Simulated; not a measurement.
**BaTiO3 (Pm-3m): energies of magnetic orders**

Which of a few magnetic orders of BaTiO3 (Pm-3m) is lowest at one geometry?

Method: DFT r²SCAN, scalar-relativistic, plane waves, PAW.

**What is known from experiment.**

Bulk $\mathrm{BaTiO_3}$ is a cubic perovskite ($Pm\bar{3}m$) above its Curie point and tetragonal just below it. In single crystals made by solid-state growth, the permittivity at 500 kHz peaks near $136\,^{\circ}\mathrm{C}$ on cooling, while the longitudinal acoustic mode seen by Brillouin scattering jumps near $132\,^{\circ}\mathrm{C}$ [3]. The dielectric constant of a sintered ceramic also places the transition at $132\,^{\circ}\mathrm{C}$ [4]. Calorimetry on a commercial reagent gives 398 K [2], but its 25 K steps fix the transition less closely. Above the transition, the Brillouin shifts for phonons along $\langle 100\rangle$, in backscattering at 532 nm, are about 53 GHz (longitudinal) and 41 GHz (transverse) [3]. A static calculation on the ideal cubic cell finds unstable polar modes, which anharmonic motion stabilises in the hot crystal.

At room temperature the bulk is tetragonal, but fine powders can look cubic. Diffuse reflectance of nanocrystalline powders described as cubic, read from the first derivative of the spectrum, gives optical gaps of 3.20 eV for a sol-gel product calcined at $700\,^{\circ}\mathrm{C}$, with minor $\mathrm{Ba_2TiO_4}$, and 3.28 eV for a commercial nanocrystalline reference [1]. Kubelka-Munk analysis of the same samples gives gaps 0.1 to 0.2 eV lower [1], so the choice of reading matters about as much as the difference between the powders. Local off-centring of titanium, which can persist in powders that look cubic on average, tends to widen the gap relative to the ideal cubic cell.

Sources

[1] "Influence of Rapid Heat Treatment on the Photocatalytic Activity and Stability of Barium Titanates Against a Broad Range of Pollutants" (2024, doi:10.3390/molecules29225350)
[2] "Heat Capacity and Thermodynamic Functions of Titanium-Manganites of Lanthanum, Lithium and Sodium of LaLi2TiMnO6 and LaNa2TiMnO6" (2023, doi:10.3390/molecules28135194)
[3] "Precursor Phenomena of Barium Titanate Single Crystals Grown Using a Solid-State Single Crystal Growth Method Studied with Inelastic Brillouin Light Scattering and Birefringence Measurements" (2018, doi:10.3390/molecules23123171)
[4] "BaTiO3 Functional Perovskite as Photocathode in Microbial Fuel Cells for Energy Production and Wastewater Treatment" (2023, doi:10.3390/molecules28041894)

The runs below aren't set against these values.

## (1) The starting structure

It takes space group Pm-3m (No. 221, cubic). The conventional cell has a = 3.994 Å, b = 3.994 Å, c = 3.994 Å, α = 90.00°, β = 90.00°, γ = 90.00°. Ba (site symmetry m-3m) is surrounded by 12 O at 2.82 Å. Around Ti (site symmetry m-3m) lie 6 O at 2.00 Å. O (site symmetry 4/mmm) has 2 Ti at 2.00 Å and 4 Ba at 2.82 Å as nearest neighbours.

Coordinates:

```
CELL_PARAMETERS angstrom
3.99405 0.00000 0.00000
0.00000 3.99405 0.00000
0.00000 0.00000 3.99405
ATOMIC_POSITIONS crystal
Ba 0.50000 0.50000 0.50000
Ti 0.00000 0.00000 0.00000
O 0.50000 0.00000 0.00000
O 0.00000 0.50000 0.00000
O 0.00000 0.00000 0.50000
```

An earlier run at r²SCAN left this cell at 12.743 Å³/atom and 0.00 GPa (6×6×6 mesh).

## (2) Antiferromagnetic, propagation vector (1/2, 1/2, 1/2)

Input file input.yaml:

```yaml
crystal:
  lattice:
    - [0.0, 3.9940458948, 3.9940458948]
    - [3.9940458948, 0.0, 3.9940458948]
    - [3.9940458948, 3.9940458948, 0.0]
  atoms:
    - { symbol: Ba, position: [0.25, 0.25, 0.25] }
    - { symbol: Ti, position: [0.0, 0.0, 0.0], spin: 1.0 }
    - { symbol: O, position: [-0.25, 0.25, 0.25] }
    - { symbol: O, position: [0.25, -0.25, 0.25] }
    - { symbol: O, position: [0.25, 0.25, -0.25] }
    - { symbol: Ba, position: [0.75, 0.75, 0.75] }
    - { symbol: Ti, position: [0.5, 0.5, 0.5], spin: -1.0 }
    - { symbol: O, position: [0.25, 0.75, 0.75] }
    - { symbol: O, position: [0.75, 0.25, 0.75] }
    - { symbol: O, position: [0.75, 0.75, 0.25] }
basis:
  ecutwfc: 500
  ecutrho_ratio: 4
kpoints:
  mp_grid: { grid: [6, 6, 6] }
hamiltonian:
  xc: r2scan
scf:
  occupations: { method: gaussian, width: 0.05 }
  lower_state_search: "off"
output:
  forces: true
  stress: true
  eigenvalues: true
  populations: true
magnetization:
  spin_polarized: true
```

Launch:

```bash
$ dft run input.yaml --threads 4 --pin off --max-ram 10240MiB --backend cpu --events-out ev --progress --plain --runs-dir out
```

The log of the run, cut to the lines that bear on the results:

```text
Warning: RAYON_NUM_THREADS=4 ignored (pool sized by the plan → 4); use --threads N
[...]
Pseudopotentials: kind: paw
Pseudopotential: Ba, paw, valence charge 10, recommended cutoff 500 eV (meta_gga), Ba.paw
Pseudopotential: Ti, paw, valence charge 12, recommended cutoff 500 eV (meta_gga), Ti.paw
Pseudopotential: O, paw, valence charge 6, recommended cutoff 500 eV (meta_gga), O.paw
Functional definition: r2SCAN
[...]
Crystal: 10 atoms, lattice volume = 127.429 Å³
Basis set: ecut = 500 eV, 3287 PW (Γ), exchange–correlation on 180×180×180 points (64 copies of the dense FFT grid, shifted against one another)
Bands: 51, of which v1, the nominal top of the filled ones, is band 40 counted from 1 (39 counted from 0)
Symmetry: 48 space group operations
Space group: Fm-3m (ITA 225), of the structure as read, at distance tolerance 5.0e-5 Å
Magnetic group: BNS 225.121 (UNI 1623), of the structure as read, at distance tolerance 5.0e-5 Å
k-points: 16 of 216
[...]
Starting moments: Σ|m| = 2 μB on 2 of 10 sites
Starting magnetic order: antiferromagnet; a translation exchanges its spin sublattices: spin-degenerate at every k-point
[...]
the translation (0.5, 0.5, 0.5) carries every atom to within crystal.symmetry.tolerance of an atom of its element with the starting moment reversed, but both spin channels are solved: the dense FFT box has an odd point count along it
[...]
WARN: the starting moments were not kept: the SCF closed with an absolute magnetisation of 7.3e-6 μB, where they sum to 2 μB in size (2 sites). That is at most 0.1 of that sum. Measured as dr2_m measures the in/out step, that magnetisation stands 3.1e-12 eV from none, at or under the [...]
this state was not tested for a lower state beside it, because the mixer in use, unlike msr1, does not test its closes by its own steps (another_mixer; see scf.mixing.algorithm and scf.lower_state_search)
SCF converged after 16 iterations
Magnetization: 0.0000 μB (40.0000 up, 40.0000 down)
Absolute magnetization: 0.0000 μB (∫|ρ↑−ρ↓|, with the PAW one-centre terms)
Spin contamination: 0.0000 ħ² per cell (⟨S²⟩ above its minimum at these occupations)
[...]
Free energy (F): -20367.587783 eV
[...]
E sigma→0 (E₀):  -20367.587783 eV
Fermi energy:    11.168340 eV
[...]
--- Forces (eV/Å), atoms counted from 1 ---
  atom   1  Ba     0.00000000    -0.00000000    -0.00000000
  atom   2  Ti    -0.00000000     0.00000000     0.00000000
  atom   3  O      0.00000003     0.00000000     0.00000000
  atom   4  O     -0.00000000     0.00000003    -0.00000000
  atom   5  O      0.00000000     0.00000000     0.00000003
  atom   6  Ba     0.00000000    -0.00000000     0.00000000
  atom   7  Ti     0.00000000     0.00000000     0.00000000
  atom   8  O     -0.00000003    -0.00000000     0.00000000
[...]
--- Stress (GPa, compression-positive) ---
       -0.001212      -0.000000       0.000000
       -0.000000      -0.001212       0.000000
        0.000000      -0.000000      -0.001212
  P = ⅓ Tr σ = -0.0012 GPa (-0.012 kbar)
--- Band table (eV; the first three rows and the last of 32) ---
[...]
--- Löwdin populations: 10 sites ---
  site symbol       q [e]    m [muB]
     0     Ba      8.2160    -0.0000
     1     Ti     10.6841    -0.0000
     2      O      6.9194    -0.0000
     3      O      6.9194    -0.0000
     4      O      6.9194    -0.0000
     5     Ba      8.2160    -0.0000
     6     Ti     10.6841     0.0000
     7      O      6.9194    -0.0000
     8      O      6.9194    -0.0000
     9      O      6.9194    -0.0000
  spilling = 0.008546 (of n_electrons = 80.000000)
```

Wall time 28 s (4 threads of Intel Xeon at 2.70GHz, shared host); peak memory 1.1 GiB.

Read off: volume 12.743 Å³/atom, pressure 0.00 GPa, mesh gap 2.17 eV, no moment left.

In this order, neighbours among magnetic atoms: 0 of 6 parallel, 12 of 12 parallel (shell by shell, nearest first).

## (3) Antiferromagnetic, propagation vector (0, 1/2, 1/2)

Input file input.yaml:

```yaml
crystal:
  lattice:
    - [0.0, 3.9940458948, 3.9940458948]
    - [0.0, -3.9940458948, 3.9940458948]
    - [3.9940458948, 0.0, 0.0]
  atoms:
    - { symbol: Ba, position: [0.5, 0.0, 0.5] }
    - { symbol: Ti, position: [0.0, 0.0, 0.0], spin: 1.0 }
    - { symbol: O, position: [0.0, 0.0, 0.5] }
    - { symbol: O, position: [0.25, -0.25, 0.0] }
    - { symbol: O, position: [0.25, 0.25, 0.0] }
    - { symbol: Ba, position: [1.0, 0.5, 0.5] }
    - { symbol: Ti, position: [0.5, 0.5, 0.0], spin: -1.0 }
    - { symbol: O, position: [0.5, 0.5, 0.5] }
    - { symbol: O, position: [0.75, 0.25, 0.0] }
    - { symbol: O, position: [0.75, 0.75, 0.0] }
basis:
  ecutwfc: 500
  ecutrho_ratio: 4
kpoints:
  mp_grid: { grid: [4, 4, 6] }
hamiltonian:
  xc: r2scan
scf:
  occupations: { method: gaussian, width: 0.05 }
  lower_state_search: "off"
output:
  forces: true
  stress: true
  eigenvalues: true
  populations: true
magnetization:
  spin_polarized: true
```

Launch:

```bash
$ dft run input.yaml --threads 4 --pin off --max-ram 10240MiB --backend cpu --events-out ev --progress --plain --runs-dir out
```

The log of the run:

```text
Warning: RAYON_NUM_THREADS=4 ignored (pool sized by the plan → 4); use --threads N
Engine: dft, x86_64-unknown-linux-gnu
[... 5 set-up lines as earlier in the session ...]
  parameter k0 = 0.174
  parameter k1 = 0.065
  parameter a1 = 4.9479
  exchange = r2scan_x(k0 = k0, k1 = k1, a1 = a1)
  correlation = r2scan_c
Crystal: 10 atoms, lattice volume = 127.429 Å³
Basis set: ecut = 500 eV, 3275 PW (Γ), exchange–correlation on 180×180×120 points (64 copies of the dense FFT grid, shifted against one another)
Bands: 51, of which v1, the nominal top of the filled ones, is band 40 counted from 1 (39 counted from 0)
Symmetry: 16 space group operations
Space group: P4/mmm (ITA 123), of the structure as read, at distance tolerance 5.0e-5 Å
Magnetic group: BNS 123.349 (UNI 1009), of the structure as read, at distance tolerance 5.0e-5 Å
k-points: 24 of 96
Non-local potential: Ba, projectors of the file, l = 0: 3, l = 1: 2, l = 2: 2, l = 3: 2
Non-local potential: Ti, projectors of the file, l = 0: 3, l = 1: 2, l = 2: 3, l = 3: 1
Non-local potential: O, projectors of the file, l = 0: 2, l = 1: 2, l = 2: 1
PAW form: soft (Blöchl's): semilocal exchange-correlation on the pseudo side does not see the compensation charge
PAW frozen core: Ba, regenerated for the run's functional (the file was generated under x = pbe(κ = 0.804, μ = 0.2195149727645171), c = pbe(β = 0.06672455060314922))
PAW frozen core: Ti, regenerated for the run's functional (the file was generated under x = pbe(κ = 0.804, μ = 0.2195149727645171), c = pbe(β = 0.06672455060314922))
PAW frozen core: O, regenerated for the run's functional (the file was generated under x = pbe(κ = 0.804, μ = 0.2195149727645171), c = pbe(β = 0.06672455060314922))
PAW one-centre angular grid: Ba, 302 points (default); XC on 160 Gauss nodes
PAW one-centre angular grid: Ti, 590 points (default); XC on 160 Gauss nodes
PAW one-centre angular grid: O, 302 points (default); XC on 160 Gauss nodes
Initial density: superposition of atomic densities (chi_scale 0.1, normalization cell, long waves kept (reshape's long-wave potential 0.00 eV rms))
Starting moments: Σ|m| = 2 μB on 2 of 10 sites
Starting magnetic order: antiferromagnet; a translation exchanges its spin sublattices: spin-degenerate at every k-point
Initial wavefunctions: pseudopotential atomic-orbital guess
Functional: x = r2scan, c = r2scan; τ floored in thin density (d = 2e-4 eV/Å³)
the translation (0.5, 0.5, 0) carries every atom to within crystal.symmetry.tolerance of an atom of its element with the starting moment reversed, but both spin channels are solved: the dense FFT box has an odd point count along it
SCF iter   1: F=-20365.083684 eV  HF=-20367.019436 eV  |F-HF|=1.94e0  |Δ(HF+E_count)|=         —  Δρ=4.18e-2 (↑4.18e-2 ↓4.18e-2)  dr2=5.01e0  dr2_τ=1.64e-1  dr2_m=1.11e0  M=0.000 μB ∫|m|=0.382 μB  β_m=0.30  ethr=3.10e-3  ⟨swp⟩=7.1  Hψ=10992  notcnv=0  defer=14
preconditioner: auto → Resta (q_TF=auto, 2.525 Å⁻¹)  ε∞=5.0  [insulator: Δε(μ)=3.029 eV  Ē_g=12.685 eV  σ=0.050 eV  W_gap=1.00  n_scr=38 (ndim 8)  ℏωp=25.5 eV  f_vac=0.000  D(μ)=0.00/eV (n_scr^D=0)  ε∞_Penn≈5.0]
spin=Collinear: Resta preconditioning applied to the charge; magnetization (m = ρ↑ − ρ↓) channel mixes plain (no charge-response kernel on spin).
SCF iter   2: F=-20366.808455 eV  HF=-20367.371790 eV  |F-HF|=5.63e-1  |Δ(HF+E_count)|=   3.52e-1  Δρ=2.88e-2 (↑2.88e-2 ↓2.88e-2)  dr2=1.91e0  dr2_τ=2.80e-2  dr2_m=5.56e-1  M=0.000 μB ∫|m|=0.376 μB  β_m=0.30  ethr=3.10e-3  ⟨swp⟩=3.9  Hψ=5260  notcnv=0  defer=190  κ⁻¹=1.0e0(r=1)
SCF iter   3: F=-20367.435981 eV  HF=-20367.440104 eV  |F-HF|=4.12e-3  |Δ(HF+E_count)|=   6.83e-2  Δρ=1.83e-2 (↑1.83e-2 ↓1.83e-2)  dr2=3.54e-1  dr2_τ=1.71e-2  dr2_m=2.80e-1  M=0.000 μB ∫|m|=0.350 μB  β_m=0.30  ethr=2.38e-3  ⟨swp⟩=3.0  Hψ=3916  notcnv=0  defer=190  κ⁻¹=8.1e-3(r=2)
SCF iter   4: F=-20367.165254 eV  HF=-20367.614663 eV  |F-HF|=4.49e-1  |Δ(HF+E_count)|=   1.75e-1  Δρ=1.60e-2 (↑1.60e-2 ↓1.60e-2)  dr2=5.85e-1  dr2_τ=1.39e-2  dr2_m=1.75e-1  M=0.000 μB ∫|m|=0.243 μB  β_m=0.30  ethr=4.43e-4  ⟨swp⟩=3.1  Hψ=5593  notcnv=0  defer=174  κ⁻¹=8.8e-4(r=3)
SCF iter   5: F=-20367.513782 eV  HF=-20367.552505 eV  |F-HF|=3.87e-2  |Δ(HF+E_count)|=   6.22e-2  Δρ=1.01e-2 (↑1.01e-2 ↓1.01e-2)  dr2=1.04e-1  dr2_τ=3.23e-3  dr2_m=9.45e-2  M=0.000 μB ∫|m|=0.207 μB  β_m=0.30  ethr=4.43e-4  ⟨swp⟩=2.7  Hψ=3757  notcnv=0  defer=174  κ⁻¹=5.3e-4(r=4)
SCF iter   6: F=-20367.579857 eV  HF=-20367.558117 eV  |F-HF|=2.17e-2  |Δ(HF+E_count)|=   5.61e-3  Δρ=6.76e-3 (↑6.75e-3 ↓6.76e-3)  dr2=2.45e-3  dr2_τ=1.59e-3  dr2_m=5.26e-2  M=0.000 μB ∫|m|=0.171 μB  β_m=0.30  ethr=1.30e-4  ⟨swp⟩=2.4  Hψ=4037  notcnv=0  defer=174  κ⁻¹=6.8e-6(r=5)
SCF iter   7: F=-20367.582470 eV  HF=-20367.571057 eV  |F-HF|=1.14e-2  |Δ(HF+E_count)|=   1.29e-2  Δρ=5.16e-3 (↑5.16e-3 ↓5.15e-3)  dr2=1.30e-3  dr2_τ=5.48e-4  dr2_m=3.06e-2  M=0.000 μB ∫|m|=0.137 μB  β_m=0.30  ethr=3.06e-6  ⟨swp⟩=2.1  Hψ=4730  notcnv=0  defer=174
Mixer restart at iter 7: flushing history
spin-set hold released at iteration 7 (site moments contracting): the magnetisation degrees of freedom join the quasi-Newton model from the next iteration; the mixer history was flushed
SCF iter   8: F=-20367.584448 eV  HF=-20367.577270 eV  |F-HF|=7.18e-3  |Δ(HF+E_count)|=   6.21e-3  Δρ=3.91e-3 (↑3.91e-3 ↓3.91e-3)  dr2=2.55e-4  dr2_τ=3.06e-4  dr2_m=1.78e-2  M=0.000 μB ∫|m|=0.110 μB  β_m=0.30  ethr=1.62e-6  ⟨swp⟩=2.0  Hψ=3976  notcnv=0  defer=174  κ⁻¹=1.0e0(r=1)
SCF iter   9: F=-20367.586585 eV  HF=-20367.586214 eV  |F-HF|=3.71e-4  |Δ(HF+E_count)|=   8.94e-3  Δρ=8.39e-4 (↑8.38e-4 ↓8.39e-4)  dr2=7.64e-5  dr2_τ=2.68e-5  dr2_m=7.91e-4  M=0.000 μB ∫|m|=0.038 μB  β_m=0.30  ethr=3.19e-7  ⟨swp⟩=3.0  Hψ=5534  notcnv=0  defer=174  κ⁻¹=2.6e-2(r=2)
[... 1 line left out ...]
SCF iter  11: F=-20367.586806 eV  HF=-20367.586775 eV  |F-HF|=3.11e-5  |Δ(HF+E_count)|=   7.72e-5  Δρ=1.96e-4 (↑1.96e-4 ↓1.96e-4)  dr2=8.60e-7  dr2_τ=1.20e-6  dr2_m=4.46e-5  M=0.000 μB ∫|m|=0.011 μB  β_m=0.30  ethr=5.11e-8  ⟨swp⟩=2.2  Hψ=4177  notcnv=0  defer=174  κ⁻¹=1.0e-3(r=4)
SCF iter  12: F=-20367.586819 eV  HF=-20367.586814 eV  |F-HF|=4.90e-6  |Δ(HF+E_count)|=   3.91e-5  Δρ=9.91e-5 (↑9.90e-5 ↓9.91e-5)  dr2=2.02e-6  dr2_τ=3.41e-7  dr2_m=1.07e-5  M=0.000 μB ∫|m|=0.005 μB  β_m=0.30  ethr=1.08e-9  ⟨swp⟩=3.0  Hψ=5523  notcnv=0  defer=174  κ⁻¹=1.0e-4(r=5)
SCF iter  13: F=-20367.586824 eV  HF=-20367.586824 eV  |F-HF|=3.90e-7  |Δ(HF+E_count)|=   9.58e-6  Δρ=1.36e-5 (↑1.36e-5 ↓1.36e-5)  dr2=8.82e-9  dr2_τ=9.46e-9  dr2_m=2.13e-7  M=0.000 μB ∫|m|=0.001 μB  β_m=0.30  ethr=1.25e-10  ⟨swp⟩=10.4  Hψ=14611  notcnv=0  κ⁻¹=4.5e-7(r=6)
iter 14 did not close the SCF: its close was put off for a magnetic moment that had not settled (scf_convergence_deferred on its scf_iter line)
SCF iter  14: F=-20367.586824 eV  HF=-20367.586824 eV  |F-HF|=1.06e-7  |Δ(HF+E_count)|=   3.89e-7  Δρ=7.29e-6 (↑7.28e-6 ↓7.29e-6)  dr2=4.06e-9  dr2_τ=3.43e-9  dr2_m=6.06e-8  M=0.000 μB ∫|m|=0.000 μB  β_m=0.30  ethr=1.10e-11  ⟨swp⟩=5.0  Hψ=8786  notcnv=0  κ⁻¹=2.7e-7(r=7)
iter 15 did not close the SCF: its close was put off for a magnetic moment that had not settled (scf_convergence_deferred on its scf_iter line)
SCF iter  15: F=-20367.586824 eV  HF=-20367.586824 eV  |F-HF|=4.42e-9  |Δ(HF+E_count)|=   1.41e-7  Δρ=2.16e-6 (↑2.14e-6 ↓2.16e-6)  dr2=3.08e-10  dr2_τ=1.64e-10  dr2_m=5.28e-9  M=0.000 μB ∫|m|=0.000 μB  β_m=0.30  ethr=5.07e-12  ⟨swp⟩=1.1  Hψ=8224  notcnv=0  κ⁻¹=5.7e-8(r=8)
iter 16 did not close the SCF: its close was put off for a magnetic moment that had not settled (scf_convergence_deferred on its scf_iter line)
SCF iter  16: F=-20367.586824 eV  HF=-20367.586824 eV  |F-HF|=1.22e-9  |Δ(HF+E_count)|=   4.51e-9  Δρ=1.05e-6 (↑1.05e-6 ↓1.04e-6)  dr2=5.61e-11  dr2_τ=3.90e-11  dr2_m=1.26e-9  M=0.000 μB ∫|m|=0.000 μB  β_m=0.30  ethr=1.00e-12  ⟨swp⟩=1.0  Hψ=6859  notcnv=0  κ⁻¹=2.8e-8(r=8)
SCF iter  17: F=-20367.586824 eV  HF=-20367.586824 eV  |F-HF|=1.09e-11  |Δ(HF+E_count)|=   1.67e-9  Δρ=1.13e-7 (↑1.13e-7 ↓1.10e-7)  dr2=1.27e-11  dr2_τ=1.04e-12  dr2_m=1.04e-11  M=0.000 μB ∫|m|=0.000 μB  ethr=1.00e-12  ⟨swp⟩=1.0  Hψ=6897  notcnv=0
WARN: the starting moments were not kept: the SCF closed with an absolute magnetisation of 3.8e-6 μB, where they sum to 2 μB in size (2 sites). That is at most 0.1 of that sum. Measured as dr2_m measures the in/out step, that magnetisation stands 1.1e-12 eV from none, at or under the dr2_threshold of 1.0e-7 eV: it is no larger than a step whose dr2_m would equal this threshold. The system may hold no moment; this SCF shows only that its start led to no more than that. To try another start: raise the starting moments (crystal.atoms[].spin, magnetization.per_species, magnetization.initial_magnetization, or on a non-collinear deck that types none of these the spinor_matrix: blocks that start its atoms; where the total moment is fixed, keep their sum and leave initial_magnetization as it is; typed ones take the place of any that the run laid by itself, positive ones on a crystal's lanthanoids without a Hubbard term where scf.initial_density.shell_occupations: [] is typed) or, if the notice of its spin-set hold's release reads "site moments contracting" or "site moments show no strong build", lengthen the hold (scf.mixing.spin_hold: { on: { confirm: 4 } }). Each may lead to a state that holds a moment. A second SCF, from the converged charge density, with the starting moments and any scf.initial_density.shell_occupations laid on it anew, would have followed, and was not run: the deck does not ask for one (magnetization.retry_lost_moments is false, the default). To let it run, set magnetization.retry_lost_moments: true and run the deck again, where that key's refused combinations let it; where memory then withholds it, that run's warning says so.
SCF 1 converged in 17 iterations: F = -20367.586824 eV  dr2 = 1.27e-11
this state was not tested for a lower state beside it, because the mixer in use, unlike msr1, does not test its closes by its own steps (another_mixer; see scf.mixing.algorithm and scf.lower_state_search)
SCF converged after 17 iterations
Magnetization: 0.0000 μB (40.0000 up, 40.0000 down)
Absolute magnetization: 0.0000 μB (∫|ρ↑−ρ↓|, with the PAW one-centre terms)
Spin contamination: 0.0000 ħ² per cell (⟨S²⟩ above its minimum at these occupations)
Per-site moments (μB) at R_I (Å): [(6.393427827598534e-11, 1.164989486340641), (5.13112226083481e-7, 0.8237719658024999), (-3.0004631807305736e-7, 0.8237719658025), (1.1497716043564808e-9, 0.8237719658024999), (1.1497715702755825e-9, 0.8237719658025), (6.393439520805307e-11, 1.164989486340641), (-5.167187362523767e-7, 0.8237719658025), (3.025954253017235e-7, 0.8237719658025), (1.149771566223904e-9, 0.8237719658024999), (1.149771630756043e-9, 0.8237719658024999)]
Free energy (F): -20367.586824 eV
Harris-Foulkes:  -20367.586824 eV  (|F-HF|=1.09e-11)
Internal energy: -20367.586824 eV  (E = F + TS)
E sigma→0 (E₀):  -20367.586824 eV
Fermi energy:    11.168204 eV
--- Per-component energies (eV) ---
  E_band       = -340.824606
  E_kinetic    = 1948.021358
  E_local      = -4167.821426  (includes V_loc(G=0)·N_el)
  E_nonlocal   = 398.654994
  E_hartree    = 1628.544400
  E_xc         = -951.032846
  E_vxc        = -1208.899300  (∫ρ·V_xc dr)
  E_paw        = -13569.718283  (= ΣΔE_a)
  E_vpaw       = -641.306595  (= ΣTr[D̂ρ^β])
  E_aug_tail   = 0.005988  (compensation charges beyond the density's cutoff)
  E_vtau       = 73.431621  (kinetic-family band-sum trace: ∫τ·v_τ [+ j·A + Jᵃ·Aᵃ] dr)
  E_ewald      = -5653.683281
  E_core_change = -0.557728  (= ΣΔE_core)
  E_smearing   = -0.000000  (= −TS)
  E_closure    = -0.000000  (closes the sum)
  Σ components = -20367.586824   (vs F -20367.586824, Δ=0.00e0)
--- Forces (eV/Å), atoms counted from 1 ---
  atom   1  Ba     0.00000000    -0.00000000     0.00000000
  atom   2  Ti     0.00000000     0.00000000    -0.00000000
  atom   3  O      0.00000000     0.00000000     0.00000000
  atom   4  O      0.00000000    -0.00000110     0.00000000
  atom   5  O      0.00000000    -0.00000000    -0.00000110
  atom   6  Ba     0.00000000    -0.00000000     0.00000000
  atom   7  Ti     0.00000000     0.00000000     0.00000000
  atom   8  O      0.00000000    -0.00000000     0.00000000
  atom   9  O      0.00000000     0.00000110    -0.00000000
  atom  10  O      0.00000000     0.00000000     0.00000110
  max |Σ_I F_I| component: 0.00e0 eV/Å
--- Stress (GPa, compression-positive) ---
       -0.000864       0.000000       0.000000
        0.000000       0.001532       0.000000
        0.000000      -0.000000       0.001532
  P = ⅓ Tr σ = 0.0007 GPa (0.007 kbar)
--- Band table (eV; the first three rows and the last of 48) ---
[... 4 lines left out ...]
--- Löwdin populations: 10 sites ---
  site symbol       q [e]    m [muB]
     0     Ba      8.2159    -0.0000
     1     Ti     10.6839     0.0000
     2      O      6.9194    -0.0000
     3      O      6.9194     0.0000
     4      O      6.9194     0.0000
     5     Ba      8.2159    -0.0000
     6     Ti     10.6839    -0.0000
     7      O      6.9194     0.0000
     8      O      6.9194     0.0000
     9      O      6.9194     0.0000
  spilling = 0.008546 (of n_electrons = 80.000000)
```

It took 42 s on 4 threads of Intel Xeon at 2.70GHz, shared host; peak memory 1 GiB.

This gives: volume 12.743 Å³/atom, pressure 0.00 GPa, gap on the mesh 2.17 eV, no moment left.

In this order, neighbours among magnetic atoms: 2 of 6 parallel, 4 of 12 parallel (shell by shell, nearest first).

(Part 1 of 2 ends here.)
